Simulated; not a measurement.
# FeSe2 (Pnnm): seeking the equilibrium cell, part 3 of 3

Aim: the volume at which the pressure of FeSe2 (Pnnm) vanishes.

DFT r²SCAN, scalar-relativistic, plane waves, PAW. The steps go on from the part before.

### 4 A new volume, run 3

input.yaml reads:

```yaml
crystal:
  lattice:
    - [4.7850063079, 0.0, 0.0]
    - [0.0, 5.7641229187, 0.0]
    - [0.0, 0.0, 3.5863359463]
  atoms:
    - { symbol: Fe, position: [0.0, 0.0, 0.0], spin: 0.05 }
    - { symbol: Fe, position: [0.5, 0.5, 0.5], spin: 0.05 }
    - { symbol: Se, position: [0.2133930573, 0.3698420266, 0.0] }
    - { symbol: Se, position: [0.7866069427, 0.6301579734, 0.0] }
    - { symbol: Se, position: [0.7133930573, 0.1301579734, 0.5] }
    - { symbol: Se, position: [0.2866069427, 0.8698420266, 0.5] }
basis:
  ecutwfc: 500
  ecutrho_ratio: 4
kpoints:
  mp_grid: { grid: [6, 6, 8] }
hamiltonian:
  xc: r2scan
scf:
  occupations: { method: gaussian, width: 0.05 }
output:
  forces: true
  stress: true
  eigenvalues: true
  populations: true
magnetization:
  spin_polarized: true
relax:
  f_tol: 0.01
  max_steps: 40
  cell: { stress_tol: 0.1, fix: [volume] }
```

Run with:

```sh
dft run input.yaml --threads 2 --pin off --max-ram 5120MiB --backend cpu --events-out ev --progress --plain --runs-dir out
```

What it wrote, cut to the lines that bear on the results:

```text
Warning: RAYON_NUM_THREADS=2 ignored (pool sized by the plan → 2); use --threads N
[...]
Pseudopotentials: kind: paw
Pseudopotential: Fe, paw, valence charge 16, recommended cutoff 500 eV (meta_gga), Fe.paw
Pseudopotential: Se, paw, valence charge 16, recommended cutoff 500 eV (meta_gga), Se.paw
Functional definition: r2SCAN
[...]
Crystal: 6 atoms, lattice volume = 98.916 Å³
Basis set: ecut = 500 eV, 2517 PW (Γ), exchange–correlation on 144×180×108 points (64 copies of the dense FFT grid, shifted against one another)
[...]
WARN: the starting moments were not kept: the SCF closed with an absolute magnetisation of 3.4e-5 μB, where they sum to 0.1 μB in size (2 sites). That is at most 0.1 of that sum. Measured as dr2_m measures the in/out step, that magnetisation stands 2.3e-10 eV from none, at or under the [...]
    - { symbol: Fe, position: [0.5, 0.5, 0.49999999999999994] }
    - { symbol: Se, position: [0.21339305730000002, 0.3698420266, 0.0] }
    - { symbol: Se, position: [0.7866069427, 0.6301579734000001, 0.0] }
    - { symbol: Se, position: [0.7133930573, 0.13015797340000002, 0.49999999999999994] }
    - { symbol: Se, position: [0.2866069427, 0.8698420266, 0.49999999999999994] }
--- Löwdin populations: 6 sites ---
  site symbol       q [e]    m [muB]
     0     Fe     15.6613     0.0000
     1     Fe     15.6613     0.0000
     2     Se     16.0480    -0.0000
     3     Se     16.0480    -0.0000
     4     Se     16.0480    -0.0000
     5     Se     16.0480    -0.0000
  spilling = 0.005057 (of n_electrons = 96.000000)
```

Wall time 3 min (2 threads of Intel Xeon Platinum 8259CL at 2.50GHz (Skylake/Cascade Lake), shared host); peak memory 1.2 GiB.

Step by step:

```csv
step,energy from step 1 (meV/atom),largest force component (eV/Å),pressure (GPa),volume (Å³/atom)
1,0.0,0.009,-0.26,16.486
2,0.0,0.009,-0.26,16.486
```

Step 1 is the start. Step 2 repeats the geometry before it on a plane-wave basis chosen anew for the final cell, which leaves the energy as it was.

Read off: volume 16.486 Å³/atom, pressure -0.26 GPa, mesh gap 0.81 eV, no moment left.

### 5 Next volume, run 4

input.yaml: that of step 4 with these lines changed.

```diff
@@ -2,5 +2,5 @@
   lattice:
-    - [4.7850063079, 0.0, 0.0]
-    - [0.0, 5.7641229187, 0.0]
-    - [0.0, 0.0, 3.5863359463]
+    - [4.781625999, 0.0, 0.0]
+    - [0.0, 5.7600509249, 0.0]
+    - [0.0, 0.0, 3.5838024233]
   atoms:
```

Run with:

```sh
dft run input.yaml --threads 2 --pin off --max-ram 5120MiB --backend cpu --events-out ev --progress --plain --runs-dir out
```

What it wrote, cut to the lines that bear on the results:

```text
Warning: RAYON_NUM_THREADS=2 ignored (pool sized by the plan → 2); use --threads N
[...]
[... 4 set-up lines as earlier in the session ...]
[...]
Crystal: 6 atoms, lattice volume = 98.707 Å³
Basis set: ecut = 500 eV, 2505 PW (Γ), exchange–correlation on 144×180×108 points (64 copies of the dense FFT grid, shifted against one another)
[...]
WARN: the starting moments were not kept: the SCF closed with an absolute magnetisation of 3.2e-5 μB, where they sum to 0.1 μB in size (2 sites). That is at most 0.1 of that sum. Measured as dr2_m measures the in/out step, that magnetisation stands 2.2e-10 eV from none, at or under the [...]
    - { symbol: Fe, position: [0.0, 0.0, 0.0] }
    - { symbol: Fe, position: [0.5, 0.5, 0.5] }
    - { symbol: Se, position: [0.2132919423535243, 0.3697284970154909, 0.0] }
    - { symbol: Se, position: [0.7867080576464758, 0.6302715029845092, 0.0] }
    - { symbol: Se, position: [0.7132919423535244, 0.13027150298450907, 0.5] }
    - { symbol: Se, position: [0.2867080576464757, 0.869728497015491, 0.5] }
--- Löwdin populations: 6 sites ---
  site symbol       q [e]    m [muB]
     0     Fe     15.6631     0.0000
     1     Fe     15.6631     0.0000
     2     Se     16.0469    -0.0000
     3     Se     16.0469    -0.0000
     4     Se     16.0469    -0.0000
     5     Se     16.0469    -0.0000
  spilling = 0.005066 (of n_electrons = 96.000000)
```

It took 3.9 min on 2 threads of Intel Xeon Platinum 8259CL at 2.50GHz (Skylake/Cascade Lake), shared host; peak memory 1.2 GiB.

How the relaxation went:

```csv
step,energy from step 1 (meV/atom),largest force component (eV/Å),pressure (GPa),volume (Å³/atom)
1,0.0,0.011,0.00,16.451
2,0.0,0.002,-0.01,16.451
3,0.0,0.002,-0.01,16.451
```

Step 1 is the start. Step 3 repeats the geometry before it on a plane-wave basis chosen anew for the final cell, which leaves the energy as it was.

In short: volume 16.451 Å³/atom, pressure -0.01 GPa, gap on the mesh 0.81 eV, no moment left.

### 6 The runs together

```csv
run,functional,volume (Å³/atom),pressure (GPa),energy from the first of its functional (meV/atom),k mesh
1,PBE,16.643,0.02,0.0,4×4×6
2,r2SCAN,16.643,-1.41,0.0,6×6×8
3,r2SCAN,16.486,-0.26,-0.8,6×6×8
4,r2SCAN,16.451,-0.01,-0.9,6×6×8
```

The functional changes along the chain: a cheaper one finds the volume first.

### 7 What came out

What follows sums up all 3 parts. Changes of volume or cell count from the first structure of part 1.

| quantity | value |
| --- | --- |
| volume | 16.451 Å³/atom |
| pressure | -0.01 GPa |
| conventional cell | a = 4.784 Å, b = 5.760 Å, c = 3.582 Å, α = 90.00°, β = 90.00°, γ = 90.00° |
| gap on the mesh | 0.81 eV |

**Reading.** The volume went from 16.58 to 16.45 Å³/atom (-0.8 %), where 0.01 GPa is left. A run loses the moments it was seeded with; other starts can end magnetic.

The gaps are Kohn-Sham values of a semilocal functional, not quasiparticle or optical gaps. Such gaps usually fall short of the measured ones.
